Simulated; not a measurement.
**Ar in [Ar]: an all-electron calculation**

Wanted: eigenvalues, radial structure and energy terms of neutral argon.

Method: non-relativistic Kohn-Sham, LDA (Slater exchange, Perdew-Wang correlation), spin-polarised, spherical densities, point nucleus. Code: a radial shooting solver on a logarithmic mesh, Libxc functionals.

### 1 Starting point

| Property | Result |
| --- | --- |
| element | argon (Z = 18) |
| charge | 0 |
| electrons | 18 |
| configuration | [Ar] |

The outer shells:

Ar
```
[Ne] core
3s [↑↓]
3p [↑↓][↑↓][↑↓]
```

### 2 Self-consistent calculation

The run's settings:

```text
Z 18
configuration [Ar]
relativity non-relativistic
functional lda,pw
spin polarised
nucleus point
```

What does the calculation give?

The runs gave:

| quantity | value |
| --- | --- |
| total energy | -525.93979 hartree |
| exchange-correlation share of it | 5.56 % |
| −T/E | 0.9982 |
| highest occupied level | 3p, -10.401 eV |
| most extended occupied level | 3p up, <r> = 1.67 bohr |
| radius at density 0.001 e/bohr³ | 3.75 bohr |
| maxima of the radial density | 3 |
| ionisation energy, NIST | 15.760 (exp.) eV |

**Reading.** The radial density shows 3 maxima for 3 occupied principal shells. −T/E = 0.9982, near the virial value of 1. Minus the highest eigenvalue, 10.401 eV, is 66 % of the tabulated ionisation energy (15.760 eV); the potential of a semilocal functional falls off too fast, so its top eigenvalue is too shallow. 

**Sources of the measured values.**

From NIST: ionisation energy of Ar 15.7596 eV.

Cost: the run behind this took 0.07 s on one thread (processor not recorded).
